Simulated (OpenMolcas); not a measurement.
# Pd⁵⁺: CASSCF terms and fine-structure levels, part 2 of 2

Aim: the low terms and levels of Pd⁵⁺, with their order and spacing.

OpenMolcas 26.06; ANO-R0, X2C, active space 5 electrons in 5 orbitals (4d), orbitals: per spin and parity.

## Step 6: RASSI: spin-orbit coupling between the states

Input file a.inp:

```
&RASSI
NrOfJobIphs=3 1 24 52
1
1 2 3 4 5 6 7 8 9 10 11 12 13 14 15 16 17 18 19 20 21 22 23 24
1 2 3 4 5 6 7 8 9 10 11 12 13 14 15 16 17 18 19 20 21 22 23 24 25 26 27
28 29 30 31 32 33 34 35 36 37 38 39 40 41 42 43 44 45 46 47 48 49 50 51
52
IphNames
JOB001
JOB002
JOB003
EJob
SpinOrbit
DIPRint=1.0
SOCoupling=1000.0
Subsets=2
MEES
Property=10
'ANGMOM' 1 'ANGMOM' 2 'ANGMOM' 3 'MLTPL  1' 1 'MLTPL  1' 2 'MLTPL  1' 3
'AMFI' 1 'AMFI' 2 'AMFI' 3 'MLTPL  2' 6
SOProperty=3
'ANGMOM' 1 'ANGMOM' 2 'ANGMOM' 3
```

Output:

```text
SPIN-FREE ENERGIES:
  (Shifted by EMIN (a.u.) =      -5035.8680305995)

 SF State       Relative EMIN(au)   Rel lowest level(eV)    D:o, cm**(-1)      L_eff

     1             0.0000000000        0.0000000000              0.0000         0.0
     2             0.1172410202        3.1902906843          25731.4297         4.0
     3             0.1172410202        3.1902906843          25731.4297         4.0
     4             0.1172410202        3.1902906843          25731.4297         4.0
     5             0.1172410202        3.1902906843          25731.4297         4.0
     6             0.1172410202        3.1902906843          25731.4297         4.0
     7             0.1172410202        3.1902906843          25731.4297         4.0
     8             0.1172410202        3.1902906843          25731.4297         4.0
     9             0.1172410202        3.1902906843          25731.4297         4.0
    10             0.1172410202        3.1902906843          25731.4297         4.0
    11             0.1364162954        3.7120765048          29939.9161         1.0
    12             0.1364162954        3.7120765048          29939.9161         1.0
    13             0.1364162954        3.7120765048          29939.9161         1.0
    14             0.1449569051        3.9444783325          31814.3633         2.0
    15             0.1449569051        3.9444783325          31814.3633         2.0
    16             0.1449569051        3.9444783325          31814.3633         2.0
    17             0.1449569051        3.9444783325          31814.3633         2.0
    18             0.1449569051        3.9444783325          31814.3633         2.0
    26             0.1677832469        4.5656147377          36824.1663         6.0
    27             0.1677832469        4.5656147377          36824.1663         6.0
    28             0.1677832469        4.5656147377          36824.1663         6.0
    29             0.1677832469        4.5656147377          36824.1663         6.0
    30             0.1677832469        4.5656147377          36824.1663         6.0
    31             0.1677832469        4.5656147377          36824.1663         6.0
    32             0.1677832469        4.5656147377          36824.1663         6.0
    33             0.1677832469        4.5656147377          36824.1663         6.0
    34             0.1677832469        4.5656147377          36824.1663         6.0
    35             0.1677832469        4.5656147377          36824.1663         6.0
    36             0.1677832469        4.5656147377          36824.1663         6.0
    37             0.1677832469        4.5656147377          36824.1663         6.0
    38             0.1677832469        4.5656147377          36824.1663         6.0
    39             0.1911198518        5.2006361069          41945.9590         2.0
    40             0.1911198518        5.2006361069          41945.9590         2.0
    41             0.1911198518        5.2006361069          41945.9590         2.0
    42             0.1911198518        5.2006361069          41945.9590         2.0
    43             0.1911198518        5.2006361069          41945.9590         2.0
    44             0.1948743877        5.3028022322          42769.9844         3.0
    45             0.1948743877        5.3028022322          42769.9844         3.0
    46             0.1948743877        5.3028022322          42769.9844         3.0
    47             0.1948743877        5.3028022322          42769.9844         3.0
Eigenvalues of complex Hamiltonian:
   -----------------------------------
  (Shifted by EMIN (a.u.) =      -5035.8680305995)

 SO State       Relative EMIN(au)   Rel lowest level(eV)    D:o, cm**(-1)     J-value

     1            -0.0012541062        0.0000000000              0.0000         2.1
     2            -0.0012541062        0.0000000000              0.0000         1.5
     3            -0.0012541062        0.0000000000              0.0000         2.1
     4            -0.0012541062        0.0000000000              0.0000         2.1
     5            -0.0012541062        0.0000000000              0.0000         2.1
     6            -0.0012541062        0.0000000000              0.0000         1.7
     7             0.1145501189        3.1511934988          25416.0896         1.5
     8             0.1145501189        3.1511934988          25416.0896         2.0
     9             0.1145501189        3.1511934988          25416.0896         1.4
    10             0.1145501189        3.1511934988          25416.0896         2.3
    11             0.1145501189        3.1511934988          25416.0896         2.1
    12             0.1145501189        3.1511934988          25416.0896         2.3
    13             0.1158085485        3.1854371117          25692.2830         2.6
    14             0.1158085485        3.1854371117          25692.2830         3.0
    15             0.1158085485        3.1854371117          25692.2830         2.6
    16             0.1158085485        3.1854371117          25692.2830         3.0
    17             0.1158085485        3.1854371117          25692.2830         2.3
    18             0.1158085485        3.1854371117          25692.2830         2.5
    19             0.1158085485        3.1854371117          25692.2830         3.0
    20             0.1158085485        3.1854371117          25692.2830         3.1
    21             0.1160782352        3.1927756596          25751.4724         4.2
    22             0.1160782352        3.1927756596          25751.4724         4.7
    23             0.1160782352        3.1927756596          25751.4724         4.2
    24             0.1160782352        3.1927756596          25751.4724         4.9
    25             0.1160782352        3.1927756596          25751.4724         4.4
    26             0.1160782352        3.1927756596          25751.4724         4.3
    27             0.1160782352        3.1927756596          25751.4724         4.4
    28             0.1160782352        3.1927756596          25751.4724         4.0
    29             0.1160782352        3.1927756596          25751.4724         4.5
    30             0.1160782352        3.1927756596          25751.4724         4.7
    31             0.1160782352        3.1927756596          25751.4724         4.1
    32             0.1160782352        3.1927756596          25751.4724         4.4
    33             0.1165303246        3.2050776413          25850.6945         3.2
    34             0.1165303246        3.2050776413          25850.6945         3.4
    35             0.1165303246        3.2050776413          25850.6945         3.6
    36             0.1165303246        3.2050776413          25850.6945         3.6
    37             0.1165303246        3.2050776413          25850.6945         3.6
    38             0.1165303246        3.2050776413          25850.6945         3.5
    39             0.1165303246        3.2050776413          25850.6945         3.7
    40             0.1165303246        3.2050776413          25850.6945         4.1
    41             0.1165303246        3.2050776413          25850.6945         3.6
Weights of the five most important spin-orbit-free states for each spin-orbit state.

 SO State  Total energy (au)           Spin-free states, spin, and weights
 -------------------------------------------------------------------------------------------------------
    1        -0.001254       1 2.5  0.9908   13 1.5  0.0038   12 1.5  0.0036   11 1.5  0.0017   42 0.5  0.0000
    2        -0.001254       1 2.5  0.9908   11 1.5  0.0044   12 1.5  0.0035   13 1.5  0.0012   40 0.5  0.0000
    3        -0.001254       1 2.5  0.9908   13 1.5  0.0050   11 1.5  0.0021   12 1.5  0.0020   43 0.5  0.0000
    4        -0.001254       1 2.5  0.9908   12 1.5  0.0040   13 1.5  0.0034   11 1.5  0.0017   42 0.5  0.0000
    5        -0.001254       1 2.5  0.9908   11 1.5  0.0036   13 1.5  0.0036   12 1.5  0.0020   40 0.5  0.0000
    6        -0.001254       1 2.5  0.9908   11 1.5  0.0047   12 1.5  0.0031   13 1.5  0.0013   41 0.5  0.0000
    7         0.114550       7 1.5  0.2007    9 1.5  0.1994   10 1.5  0.1293    3 1.5  0.0997    5 1.5  0.0960
    8         0.114550       2 1.5  0.2245    8 1.5  0.1791    4 1.5  0.1285   10 1.5  0.0971    3 1.5  0.0957
    9         0.114550       9 1.5  0.2075    7 1.5  0.2046   10 1.5  0.1095    5 1.5  0.0985    4 1.5  0.0908
   10         0.114550       6 1.5  0.1925    5 1.5  0.1683    3 1.5  0.1271    4 1.5  0.1033    8 1.5  0.0945
   11         0.114550       2 1.5  0.1883    8 1.5  0.1543    3 1.5  0.1426    4 1.5  0.1408   10 1.5  0.1126
   12         0.114550       6 1.5  0.1975    5 1.5  0.1523    8 1.5  0.1153   10 1.5  0.0976    4 1.5  0.0961
```

These steps took 23 s in all on 1 thread of Intel Xeon Platinum 8488C (Sapphire Rapids), shared host.

Spin-free terms, from the roots grouped by L:

| configuration | term | E (eV) |
| --- | --- | --- |
| 4d5 | 6S | 0.0000 |
| 4d5 | 4G | 3.1903 |
| 4d5 | 4P | 3.7121 |
| 4d5 | 4D | 3.9445 |
| 4d5 | 2I | 4.5656 |
| 4d5 | 2D | 5.2006 |
| 4d5 | 2F(1) | 5.3028 |
| 4d5 | 4F | 5.3282 |

Fine-structure levels, from the RASSI matrices grouped by J:

```
Configuration   Term     J  E (eV)  Leading %    Second
          4d5     6S   5/2  0.0000         99          
          4d5     4G   5/2  3.1512         96   3 2F(1)
          4d5     4G   7/2  3.1854         98          
          4d5     4G  11/2  3.1928         99          
          4d5     4G   9/2  3.2051         99          
          4d5     4P   5/2  3.5403         68     26 4D
          4d5     4P   3/2  3.6010         73     26 4D
          4d5     4P   1/2  3.6942         85     15 4D
          4d5     4D   7/2  3.9309         97          
          4d5     4D   1/2  4.0306         85     15 4P
          4d5     4D   3/2  4.0941         73     26 4P
          4d5     4D   5/2  4.0948         72     24 4P
          4d5     2I  11/2  4.5301         94      6 2H
          4d5     2I  13/2  4.5997        100          
          4d5     2D   5/2  4.9591         50  39 2F(1)
          4d5     2D   3/2  5.1135         65     34 4F
          4d5     4F   7/2  5.2490         46  41 2F(1)
          4d5     4F   9/2  5.2671         76     19 2G
          4d5     4F   5/2  5.3576         86  10 2F(1)
          4d5  2F(1)   7/2  5.4234         50     44 4F
```

The table of levels holds 20 of 28 computed; the rest, higher up, is left out.

Transitions at CASSCF energies (vacuum wavelengths; branching counts decays inside the model space alone):

| upper | lower | type | λ (nm) | A (s-1) | branching % |
| --- | --- | --- | --- | --- | --- |
| 4d5 4D 5/2 | 4d5 6S 5/2 | M1 | 302.8 | 2.31e+00 | 87.3 |
| 4d5 4D 3/2 | 4d5 6S 5/2 | M1 | 302.8 | 1.49e+00 | 74.2 |
| 4d5 4P 3/2 | 4d5 6S 5/2 | M1 | 344.3 | 4.50e+00 | 99.7 |
| 4d5 4P 5/2 | 4d5 6S 5/2 | M1 | 350.2 | 6.61e+00 | 99.4 |
| 4d5 2F 7/2(1) | 4d5 4G 7/2 | M1 | 554 | 1.20e+00 | 19.9 |
| 4d5 2F 7/2(1) | 4d5 4G 9/2 | M1 | 558.9 | 2.51e+00 | 41.8 |
| 4d5 4F 5/2 | 4d5 4G 7/2 | M1 | 570.8 | 8.03e-01 | 36.3 |
| 4d5 4F 5/2 | 4d5 4G 7/2 | E2 | 570.8 | 2.71e-01 | 12.3 |
| 4d5 4F 9/2 | 4d5 4G 11/2 | M1 | 597.7 | 6.77e-01 | 33.1 |
| 4d5 4F 9/2 | 4d5 4G 11/2 | E2 | 597.7 | 3.81e-01 | 18.6 |
| 4d5 4F 7/2 | 4d5 4G 9/2 | M1 | 606.6 | 9.98e-01 | 67.3 |
| 4d5 2D 3/2 | 4d5 4G 5/2 | M1 | 631.8 | 5.94e-01 | 20.3 |
| 4d5 2D 5/2 | 4d5 4G 5/2 | M1 | 685.8 | 1.54e+00 | 21.7 |
| 4d5 2D 5/2 | 4d5 4G 7/2 | M1 | 699 | 1.50e+00 | 21.1 |
| 4d5 2D 3/2 | 4d5 4P 3/2 | M1 | 819.8 | 1.41e+00 | 48.1 |
| 4d5 2F 7/2(1) | 4d5 4D 7/2 | M1 | 830.7 | 1.37e+00 | 22.8 |
| 4d5 2D 3/2 | 4d5 4P 1/2 | M1 | 873.6 | 3.66e-01 | 12.5 |
| 4d5 2D 5/2 | 4d5 4P 5/2 | M1 | 873.8 | 3.21e+00 | 45.1 |
| 4d5 2I 11/2 | 4d5 4G 11/2 | M1 | 927.1 | 1.98e-01 | 76.9 |
| 4d5 4F 9/2 | 4d5 4D 7/2 | M1 | 927.9 | 5.44e-01 | 26.6 |
| 4d5 4F 5/2 | 4d5 4D 5/2 | M1 | 981.8 | 4.32e-01 | 19.5 |
| 4d5 4D 7/2 | 4d5 4P 5/2 | M1 | 3174 | 1.99e-01 | 57.7 |

## Step 7: Outcome

This closing draws on all 2 parts.

| quantity | value |
| --- | --- |
| method | CASSCF |
| lowest level | 4d5 6S 5/2, 99 % of that term, g = 1.999 |
| ground level listed by NIST | 6S5/2 |
| first excited level | 4d5 4G 5/2 at 3.1512 eV |
| spin-orbit lowering of the lowest level | 0.0341 eV |
| strongest of the lines computed, by gA (one parity, so forbidden lines), at CASSCF energies | 4d5 4P 5/2 → 4d5 6S 5/2, 350.2 nm, A = 6.61e+00 s⁻¹ |

**Reading.** Only the configurations of the active space and the roots asked for are present. Not all states of the active space went into the spin-orbit step. The basis is small and contracted for the neutral atom, so it is rough for this charge. Levels of other configurations are missing from the list.
